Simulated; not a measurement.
# SnO2: interstitial Si

Aim: put interstitial Si into a supercell of SnO2, relax it, and see where its spin, its levels and any extra charge sit.

Program: an electronic-structure code. Level of theory: DFT PBE, scalar-relativistic, plane waves, PAW. These are calculated values, not measurements.

## (1) Starting point

It takes space group Pa-3 (No. 205, cubic). Conventional cell: a = 5.175 Å, b = 5.175 Å, c = 5.175 Å, α = 90.00°, β = 90.00°, γ = 90.00°. Around Sn (site symmetry -3) lie 6 O at 2.11 Å. O (site symmetry 3) is surrounded by 3 Sn at 2.11 Å.

Structure file:

```
Sn O
1.0
    -5.17526    5.17526    5.17526
     5.17526   -5.17526    5.17526
     5.17526    5.17526   -5.17526
Sn O
16 32
Cartesian
  0.0000 2.5876 2.5876
  5.1753 -2.5876 2.5876
  5.1753 2.5876 -2.5876
  5.1753 2.5876 2.5876
  -2.5876 2.5876 5.1753
  2.5876 -2.5876 5.1753
  2.5876 2.5876 0.0000
  2.5876 2.5876 5.1753
  -2.5876 5.1753 2.5876
  2.5876 0.0000 2.5876
  2.5876 5.1753 -2.5876
  2.5876 5.1753 2.5876
  0.0000 0.0000 0.0000
  0.0000 0.0000 5.1753
  0.0000 5.1753 0.0000
  5.1753 0.0000 0.0000
  1.7539 0.8337 -0.8337
  1.7539 0.8337 4.3415
  1.7539 6.0090 -0.8337
  6.9292 0.8337 -0.8337
  0.8337 -0.8337 1.7539
  0.8337 -0.8337 6.9292
  0.8337 4.3415 1.7539
  6.0090 -0.8337 1.7539
  -0.8337 1.7539 0.8337
  -0.8337 1.7539 6.0090
  -0.8337 6.9292 0.8337
  4.3415 1.7539 0.8337
  -1.7539 3.4214 3.4214
  3.4214 -1.7539 3.4214
  3.4214 3.4214 -1.7539
  3.4214 3.4214 3.4214
  1.7539 1.7539 1.7539
  1.7539 1.7539 6.9292
  1.7539 6.9292 1.7539
  6.9292 1.7539 1.7539
  0.8337 3.4214 -0.8337
  0.8337 3.4214 4.3415
  0.8337 8.5966 -0.8337
  6.0090 3.4214 -0.8337
  -0.8337 0.8337 3.4214
  -0.8337 0.8337 8.5966
  -0.8337 6.0090 3.4214
  4.3415 0.8337 3.4214
  3.4214 -0.8337 0.8337
  3.4214 -0.8337 6.0090
  3.4214 4.3415 0.8337
  8.5966 -0.8337 0.8337
```

The runs take a perfect supercell of 48 atoms; the defect goes to fractional position (0.500, 0.000, 0.000).

## (2) The perfect supercell

Contents of input.yaml:

```yaml
crystal:
  lattice:
    - [-5.175256, 5.175256, 5.175256]
    - [5.175256, -5.175256, 5.175256]
    - [5.175256, 5.175256, -5.175256]
  atoms:
    - { symbol: Sn, position: [0.5, 0.25, 0.25] }
    - { symbol: Sn, position: [0.0, 0.75, 0.25] }
    - { symbol: Sn, position: [0.0, 0.25, 0.75] }
    - { symbol: Sn, position: [0.5, 0.75, 0.75] }
    - { symbol: Sn, position: [0.75, 0.25, 0.0] }
    - { symbol: Sn, position: [0.25, 0.75, 0.0] }
    - { symbol: Sn, position: [0.25, 0.25, 0.5] }
    - { symbol: Sn, position: [0.75, 0.75, 0.5] }
    - { symbol: Sn, position: [0.75, 0.0, 0.25] }
    - { symbol: Sn, position: [0.25, 0.5, 0.25] }
    - { symbol: Sn, position: [0.25, 0.0, 0.75] }
    - { symbol: Sn, position: [0.75, 0.5, 0.75] }
    - { symbol: Sn, position: [0.0, 0.0, 0.0] }
    - { symbol: Sn, position: [0.5, 0.5, 0.0] }
    - { symbol: Sn, position: [0.5, 0.0, 0.5] }
    - { symbol: Sn, position: [0.0, 0.5, 0.5] }
    - { symbol: O, position: [0.0, 0.088902, 0.25] }
    - { symbol: O, position: [0.5, 0.588902, 0.25] }
    - { symbol: O, position: [0.5, 0.088902, 0.75] }
    - { symbol: O, position: [0.0, 0.588902, 0.75] }
    - { symbol: O, position: [0.088902, 0.25, 0.0] }
    - { symbol: O, position: [0.588902, 0.75, 0.0] }
    - { symbol: O, position: [0.588902, 0.25, 0.5] }
    - { symbol: O, position: [0.088902, 0.75, 0.5] }
    - { symbol: O, position: [0.25, 0.0, 0.088902] }
    - { symbol: O, position: [0.75, 0.5, 0.088902] }
    - { symbol: O, position: [0.75, 0.0, 0.588902] }
    - { symbol: O, position: [0.25, 0.5, 0.588902] }
    - { symbol: O, position: [0.661098, 0.161098, 0.161098] }
    - { symbol: O, position: [0.161098, 0.661098, 0.161098] }
    - { symbol: O, position: [0.161098, 0.161098, 0.661098] }
    - { symbol: O, position: [0.661098, 0.661098, 0.661098] }
    - { symbol: O, position: [0.338902, 0.338902, 0.338902] }
    - { symbol: O, position: [0.838902, 0.838902, 0.338902] }
    - { symbol: O, position: [0.838902, 0.338902, 0.838902] }
    - { symbol: O, position: [0.338902, 0.838902, 0.838902] }
    - { symbol: O, position: [0.25, 0.0, 0.411098] }
    - { symbol: O, position: [0.75, 0.5, 0.411098] }
    - { symbol: O, position: [0.75, 0.0, 0.911098] }
    - { symbol: O, position: [0.25, 0.5, 0.911098] }
    - { symbol: O, position: [0.411098, 0.25, 0.0] }
    - { symbol: O, position: [0.911098, 0.75, 0.0] }
    - { symbol: O, position: [0.911098, 0.25, 0.5] }
    - { symbol: O, position: [0.411098, 0.75, 0.5] }
    - { symbol: O, position: [0.0, 0.411098, 0.25] }
    - { symbol: O, position: [0.5, 0.911098, 0.25] }
    - { symbol: O, position: [0.5, 0.411098, 0.75] }
    - { symbol: O, position: [0.0, 0.911098, 0.75] }
basis:
  ecutwfc: 420
  fft_grid_basis: typed
kpoints:
  mp_grid: { grid: [2, 2, 2] }
hamiltonian:
  xc: pbe
  pseudopotentials: { kind: paw }
scf:
  occupations: { method: gaussian, width: 0.05 }
output:
  forces: true
  stress: false
  eigenvalues: true
  bader: false
  write_density: true
  volumetric_format: npy
```

Started as:

```bash
> dft run input.yaml --threads 4 --pin off --max-ram 10240MiB --backend cpu --events-out ev --progress --plain --runs-dir out
```

Log, cut to the lines that bear on the results:

```text
Warning: RAYON_NUM_THREADS=4 ignored (pool sized by the plan → 4); use --threads N
[...]
Pseudopotentials: kind: paw
Pseudopotential: Sn, paw, valence charge 14, recommended cutoff 420 eV (normal), Sn.paw
Pseudopotential: O, paw, valence charge 6, recommended cutoff 420 eV (normal), O.paw
Functional definition: PBE
[...]
Crystal: 48 atoms, lattice volume = 554.441 Å³
Basis set: ecut = 420 eV, 10833 PW (Γ), exchange–correlation on 120×120×120 points (8 copies of the dense FFT grid, shifted against one another)
Bands: 256, of which v1, the nominal top of the filled ones, is band 208 counted from 1 (207 counted from 0)
Symmetry: 96 space group operations
Space group: Pa-3 (ITA 205), of the structure as read, at distance tolerance 8.2e-5 Å
[...]
SCF iter   6: F=-114538.822529 eV  HF=-114538.822529 eV  |F-HF|=9.84e-9  |Δ(HF+E_count)|=   1.58e-6  Δρ=1.36e-6  dr2=6.42e-9  ethr=2.40e-11  ⟨swp⟩=10.7  Hψ=3042  notcnv=0
[...]
SCF converged after 6 iterations
Free energy (F): -114538.822529 eV
[...]
E sigma→0 (E₀):  -114538.822529 eV
Fermi energy:    10.337310 eV
[...]
--- Forces (eV/Å), atoms counted from 1 ---
  atom   1  Sn    -0.00000000     0.00000000    -0.00000000
  atom   2  Sn    -0.00000000     0.00000000    -0.00000000
  atom   3  Sn    -0.00000000    -0.00000000    -0.00000000
  atom   4  Sn    -0.00000000     0.00000000     0.00000000
  atom   5  Sn    -0.00000000    -0.00000000     0.00000000
  atom   6  Sn    -0.00000000     0.00000000     0.00000000
  atom   7  Sn    -0.00000000     0.00000000    -0.00000000
  atom   8  Sn    -0.00000000    -0.00000000     0.00000000
[...]
--- Band table (eV) ---
[...]
```

It took 4.7 s on 4 threads of Intel Xeon Platinum 8488C (Sapphire Rapids), shared host; peak memory 2.2 GiB.

## (3) Relaxing the defect cell

Atoms within 3.2 Å of the site are nudged at random by about 0.03 Å and given small starting moments, so that symmetry and spin can break.

Contents of input.yaml:

```yaml
crystal:
  lattice:
    - [-5.175256, 5.175256, 5.175256]
    - [5.175256, -5.175256, 5.175256]
    - [5.175256, 5.175256, -5.175256]
  atoms:
    - { symbol: Sn, position: [0.5000465133, 0.2454449909, 0.2457944359], spin: 0.5 }
    - { symbol: Sn, position: [0.0, 0.75, 0.25] }
    - { symbol: Sn, position: [0.0, 0.25, 0.75] }
    - { symbol: Sn, position: [0.4996046237, 0.7524854858, 0.7472889864], spin: 0.5 }
    - { symbol: Sn, position: [0.7525783969, 0.251607586, 0.0015470972], spin: 0.5 }
    - { symbol: Sn, position: [0.2449871301, 0.7464826253, -0.0025880716], spin: 0.5 }
    - { symbol: Sn, position: [0.25, 0.25, 0.5] }
    - { symbol: Sn, position: [0.75, 0.75, 0.5] }
    - { symbol: Sn, position: [0.75346278, -0.0061475631, 0.248946443], spin: 0.5 }
    - { symbol: Sn, position: [0.25, 0.5, 0.25] }
    - { symbol: Sn, position: [0.2490466785, -0.0051900506, 0.7464304285], spin: 0.5 }
    - { symbol: Sn, position: [0.75, 0.5, 0.75] }
    - { symbol: Sn, position: [0.0, 0.0, 0.0] }
    - { symbol: Sn, position: [0.5, 0.5, 0.0] }
    - { symbol: Sn, position: [0.5, 0.0, 0.5] }
    - { symbol: Sn, position: [0.0, 0.5, 0.5] }
    - { symbol: O, position: [0.0, 0.088902, 0.25] }
    - { symbol: O, position: [0.5, 0.588902, 0.25] }
    - { symbol: O, position: [0.5028463794, 0.0888816477, 0.753559295], spin: 0.5 }
    - { symbol: O, position: [0.0, 0.588902, 0.75] }
    - { symbol: O, position: [0.088902, 0.25, 0.0] }
    - { symbol: O, position: [0.5869569602, 0.7536299269, -0.0033414689], spin: 0.5 }
    - { symbol: O, position: [0.588902, 0.25, 0.5] }
    - { symbol: O, position: [0.088902, 0.75, 0.5] }
    - { symbol: O, position: [0.2544959822, 0.0042094779, 0.0922125266], spin: 0.5 }
    - { symbol: O, position: [0.75, 0.5, 0.088902] }
    - { symbol: O, position: [0.75, 0.0, 0.588902] }
    - { symbol: O, position: [0.25, 0.5, 0.588902] }
    - { symbol: O, position: [0.6648433863, 0.1651574576, 0.1657362078], spin: 0.5 }
    - { symbol: O, position: [0.161098, 0.661098, 0.161098] }
    - { symbol: O, position: [0.161098, 0.161098, 0.661098] }
    - { symbol: O, position: [0.661098, 0.661098, 0.661098] }
    - { symbol: O, position: [0.338902, 0.338902, 0.338902] }
    - { symbol: O, position: [0.838902, 0.838902, 0.338902] }
    - { symbol: O, position: [0.838902, 0.338902, 0.838902] }
    - { symbol: O, position: [0.3434310984, 0.8381335844, 0.8394965072], spin: 0.5 }
    - { symbol: O, position: [0.25, 0.0, 0.411098] }
    - { symbol: O, position: [0.75, 0.5, 0.411098] }
    - { symbol: O, position: [0.7545649338, -0.0011363613, 0.9104921459], spin: 0.5 }
    - { symbol: O, position: [0.25, 0.5, 0.911098] }
    - { symbol: O, position: [0.4133398823, 0.2558260032, 0.0047994501], spin: 0.5 }
    - { symbol: O, position: [0.911098, 0.75, 0.0] }
    - { symbol: O, position: [0.911098, 0.25, 0.5] }
    - { symbol: O, position: [0.411098, 0.75, 0.5] }
    - { symbol: O, position: [0.0, 0.411098, 0.25] }
    - { symbol: O, position: [0.4975141405, 0.9084783747, 0.2464887543], spin: 0.5 }
    - { symbol: O, position: [0.5, 0.411098, 0.75] }
    - { symbol: O, position: [0.0, 0.911098, 0.75] }
    - { symbol: Si, position: [0.4975527177, -0.0021025018, 0.0015493707], spin: 0.5 }
magnetization:
  spin_polarized: true
basis:
  ecutwfc: 420
  fft_grid_basis: typed
kpoints:
  mp_grid: { grid: [2, 2, 2] }
hamiltonian:
  xc: pbe
  pseudopotentials: { kind: paw }
scf:
  occupations: { method: gaussian, width: 0.05 }
output:
  forces: true
  stress: false
  eigenvalues: false
  bader: false
  write_density: false
  volumetric_format: npy
  populations: true
relax:
  adjacent_minimum: "off"
  max_steps: 30
  f_tol: 0.05
```

Started as:

```bash
> dft run input.yaml --threads 4 --pin off --max-ram 10240MiB --backend cpu --events-out ev --progress --plain --runs-dir out
```

Log:

```text
settings of this run that can trade accuracy for cost: output.eigenvalues: false. Do not mix this run's numbers with those of runs without the same settings; the input reference describes each key
Warning: RAYON_NUM_THREADS=4 ignored (pool sized by the plan → 4); use --threads N
Engine: dft, x86_64-unknown-linux-gnu
[... 3 set-up lines as earlier in the session ...]
Pseudopotential: Si, paw, valence charge 4, recommended cutoff 420 eV (normal), Si.paw
[... 1 set-up line as earlier in the session ...]
  parameter kappa = 0.804
  parameter beta = 0.06672455060314922
  exchange = pbe_x(kappa = kappa, mu = beta*pi^2/3)
  correlation = pbe_c(beta = beta)
Crystal: 49 atoms, lattice volume = 554.441 Å³
Basis set: ecut = 420 eV, 10833 PW (Γ), exchange–correlation on 120×120×120 points (8 copies of the dense FFT grid, shifted against one another)
Bands: 263, of which v1, the nominal top of the filled ones, is band 210 counted from 1 (209 counted from 0)
Symmetry: 1 space group operations
Space group: P1 (ITA 1), of the structure as read, at distance tolerance 8.2e-5 Å
Magnetic group: BNS 1.1 (UNI 1), of the structure as read, at distance tolerance 8.2e-5 Å
k-points: 8
Non-local potential: Sn, projectors of the file, l = 0: 2, l = 1: 2, l = 2: 2, l = 3: 2
Non-local potential: O, projectors of the file, l = 0: 2, l = 1: 2, l = 2: 1
Non-local potential: Si, projectors of the file, l = 0: 2, l = 1: 2, l = 2: 2
PAW form: soft (Blöchl's): semilocal exchange-correlation on the pseudo side does not see the compensation charge
PAW one-centre angular grid: Sn, 590 points (default); XC on 64 Gauss nodes
PAW one-centre angular grid: O, 110 points (default); XC on 64 Gauss nodes
PAW one-centre angular grid: Si, 110 points (default); XC on 64 Gauss nodes
Initial density: superposition of atomic densities (chi_scale 0.1, normalization cell, long waves kept (reshape's long-wave potential 0.17 eV rms))
Starting moments: Σ|m| = 7.5 μB on 15 of 49 sites
Initial wavefunctions: pseudopotential atomic-orbital guess
Functional: x = pbe(κ = 0.804, μ = 0.2195149727645171), c = pbe(β = 0.06672455060314922)
SCF iter   1: F=—  HF=-115170.211091 eV  |F-HF|=—  |Δ(HF+E_count)|=         —  Δρ=5.55e-2 (↑3.98e-2 ↓5.55e-2)  dr2=2.96e1  dr2_m=2.39e0  M=0.250 μB ∫|m|=1.056 μB  β_m=0.30  ethr=3.10e-3  ⟨swp⟩=6.1  Hψ=18408  notcnv=0  defer=156
preconditioner: auto → Resta (q_TF=auto, 2.605 Å⁻¹)  ε∞=3.7  [insulator: Δε(μ)=0.158 eV  Ē_g=19.631 eV  σ=0.050 eV  W_gap=0.97  n_scr=176 (ndim 8)  ℏωp=32.3 eV  f_vac=0.000  D(μ)=0.24/eV (n_scr^D=0)  ε∞_Penn≈3.7]
spin=Collinear: Resta preconditioning applied to the charge; magnetization (m = ρ↑ − ρ↓) channel mixes plain (no charge-response kernel on spin).
SCF iter   2: F=—  HF=-115165.298016 eV  |F-HF|=—  |Δ(HF+E_count)|=    4.91e0  Δρ=3.60e-2 (↑2.70e-2 ↓3.60e-2)  dr2=1.08e1  dr2_m=1.24e0  M=0.250 μB ∫|m|=0.846 μB  β_m=0.30  ethr=3.10e-3  ⟨swp⟩=2.2  Hψ=6949  notcnv=0  defer=724
SCF iter   3: F=—  HF=-115163.051003 eV  |F-HF|=—  |Δ(HF+E_count)|=    2.25e0  Δρ=1.66e-2 (↑1.63e-2 ↓1.66e-2)  dr2=1.46e0  dr2_m=6.55e-1  M=0.246 μB ∫|m|=0.688 μB  β_m=0.30  ethr=2.57e-3  ⟨swp⟩=2.0  Hψ=6968  notcnv=0  defer=724
SCF iter   4: F=—  HF=-115162.913740 eV  |F-HF|=—  |Δ(HF+E_count)|=   1.37e-1  Δρ=8.84e-3 (↑8.84e-3 ↓8.31e-3)  dr2=6.94e-2  dr2_m=3.48e-1  M=0.233 μB ∫|m|=0.563 μB  β_m=0.30  ethr=3.47e-4  ⟨swp⟩=2.8  Hψ=7173  notcnv=0  defer=721
SCF iter   5: F=—  HF=-115162.990248 eV  |F-HF|=—  |Δ(HF+E_count)|=   7.65e-2  Δρ=6.45e-3 (↑6.45e-3 ↓6.11e-3)  dr2=2.90e-2  dr2_m=1.88e-1  M=0.214 μB ∫|m|=0.468 μB  β_m=0.30  ethr=1.65e-5  ⟨swp⟩=2.4  Hψ=4786  notcnv=0  defer=715
SCF iter   6: F=—  HF=-115163.043497 eV  |F-HF|=—  |Δ(HF+E_count)|=   5.32e-2  Δρ=4.55e-3 (↑4.50e-3 ↓4.55e-3)  dr2=3.07e-3  dr2_m=1.03e-1  M=0.194 μB ∫|m|=0.392 μB  β_m=0.30  ethr=6.89e-6  ⟨swp⟩=2.0  Hψ=7437  notcnv=0  defer=715
[... 122 lines left out ...]
    - { symbol: O, position: [-0.03503570663441007, 0.5836501051235788, 0.7151213828409516] }
    - { symbol: O, position: [0.09841576942627192, 0.2513779763857441, 0.015569046026649158] }
    - { symbol: O, position: [0.5900929471909794, 0.7634374989998409, 0.003512331580140221] }
    - { symbol: O, position: [0.5891262539795997, 0.2564099175085136, 0.49138268620472336] }
    - { symbol: O, position: [0.09886019203300038, 0.7524384825683608, 0.5022867324875606] }
    - { symbol: O, position: [0.2964930764960932, 0.041200493171868136, 0.10469057836851421] }
    - { symbol: O, position: [0.7553596813092962, 0.5063265801569155, 0.0758854213453559] }
    - { symbol: O, position: [0.7459095416914544, -0.0017057317240960629, 0.5862778448629565] }
    - { symbol: O, position: [0.25382741730142117, 0.5118865725409856, 0.5904451916675009] }
    - { symbol: O, position: [0.6249485959287321, 0.12958044069405206, 0.1461814866542932] }
    - { symbol: O, position: [0.15698173517427277, 0.6507047117513227, 0.18990154871999787] }
    - { symbol: O, position: [0.14617548936397576, 0.1384203492387874, 0.6325817272966798] }
    - { symbol: O, position: [0.6730949669504424, 0.6668176076628017, 0.6670254948161094] }
    - { symbol: O, position: [0.3461902093637007, 0.3545022418567746, 0.36126911957881386] }
    - { symbol: O, position: [0.8281073724460796, 0.8288063103261281, 0.33107122659707006] }
    - { symbol: O, position: [0.8746004117967258, 0.36356425308484247, 0.8506571670608036] }
    - { symbol: O, position: [0.35883999423462576, 0.8656702157134251, 0.8405960244209166] }
    - { symbol: O, position: [0.2524121298818276, 0.0012849705871276623, 0.40325053533829475] }
    - { symbol: O, position: [0.7620582359493646, 0.5128169619802933, 0.3908096118645073] }
    - { symbol: O, position: [0.7544274477963149, 0.004238610904883533, 0.9112266168382475] }
    - { symbol: O, position: [0.23869507565615797, 0.46524926574472036, 0.8909107068516362] }
    - { symbol: O, position: [0.42122860258988004, 0.2595371327274223, -0.011521025348809333] }
    - { symbol: O, position: [0.9387786912524557, 0.7482568431363673, -9.114099111397211e-5] }
    - { symbol: O, position: [0.9237078987429861, 0.25296614916671945, 0.5054556355965232] }
    - { symbol: O, position: [0.42324248991282626, 0.7591278311477228, 0.5061886293616998] }
    - { symbol: O, position: [-0.016845318767051976, 0.38436164992841454, 0.24923308010783413] }
    - { symbol: O, position: [0.5202191655650212, 0.9199187728951763, 0.25401848123100423] }
    - { symbol: O, position: [0.49538789197640093, 0.4216736415769315, 0.751227827774623] }
    - { symbol: O, position: [0.011352940907403922, 0.9319627068964016, 0.751441800769773] }
    - { symbol: Si, position: [0.41435971659219134, -0.06368796351573347, 0.06332549697817441] }
--- Löwdin populations: 49 sites ---
  site symbol       q [e]    m [muB]
     0     Sn     12.3542    -0.0000
     1     Sn     12.3448     0.0000
     2     Sn     12.3648    -0.0000
     3     Sn     12.3451    -0.0000
     4     Sn     12.4261    -0.0000
     5     Sn     12.7541    -0.0000
     6     Sn     12.3345    -0.0000
     7     Sn     12.3637    -0.0000
     8     Sn     12.3428    -0.0000
     9     Sn     12.3441    -0.0000
    10     Sn     12.3430    -0.0000
    11     Sn     12.3644    -0.0000
    12     Sn     12.3873    -0.0000
    13     Sn     12.3584    -0.0000
    14     Sn     12.3453    -0.0000
    15     Sn     12.3279    -0.0000
    16      O      6.7790    -0.0000
    17      O      6.7708    -0.0000
    18      O      6.7865     0.0000
    19      O      6.7976     0.0000
    20      O      6.7882     0.0000
    21      O      6.7802    -0.0000
    22      O      6.8034     0.0000
    23      O      6.7981    -0.0000
    24      O      6.7725     0.0000
    25      O      6.7726    -0.0000
    26      O      6.7805    -0.0000
    27      O      6.7820    -0.0000
    28      O      6.7560    -0.0000
    29      O      6.7950     0.0000
    30      O      6.7840     0.0000
    31      O      6.7884    -0.0000
    32      O      6.7861     0.0000
    33      O      6.7818    -0.0000
    34      O      6.7758     0.0000
    35      O      6.7701    -0.0000
    36      O      6.7871    -0.0000
    37      O      6.7817    -0.0000
    38      O      6.7842    -0.0000
    39      O      6.8015    -0.0000
    40      O      6.7949     0.0000
    41      O      6.7620    -0.0000
    42      O      6.7959     0.0000
    43      O      6.7868     0.0000
    44      O      6.7879     0.0000
    45      O      6.7648    -0.0000
    46      O      6.7842     0.0000
    47      O      6.7707     0.0000
    48     Si      2.6815    -0.0000
  spilling = 0.005160 (of n_electrons = 420.000000)
settings of this run that can trade accuracy for cost: output.eigenvalues: false. Do not mix this run's numbers with those of runs without the same settings; the input reference describes each key
```

Wall time 8 min (4 threads of Intel Xeon Platinum 8488C (Sapphire Rapids), shared host); peak memory 3.9 GiB.

| step | energy from step 1 (eV) | largest force component (eV/Å) |
| --- | --- | --- |
| 1 | 0.000 | 7.701 |
| 2 | -4.467 | 2.999 |
| 3 | -5.050 | 1.056 |
| 4 | -5.317 | 1.015 |
| 5 | -5.585 | 1.564 |
| 6 | -6.332 | 1.592 |
| 7 | -6.751 | 2.657 |
| 8 | -7.892 | 2.622 |
| 9 | -8.223 | 4.003 |
| 10 | -8.969 | 2.335 |
| 11 | -9.495 | 1.187 |
| 12 | -9.741 | 0.848 |
| 13 | -9.899 | 0.378 |
| 14 | -9.915 | 0.373 |
| 15 | -9.944 | 0.112 |
| 16 | -9.952 | 0.030 |

(Continued in part 2 of 4.)
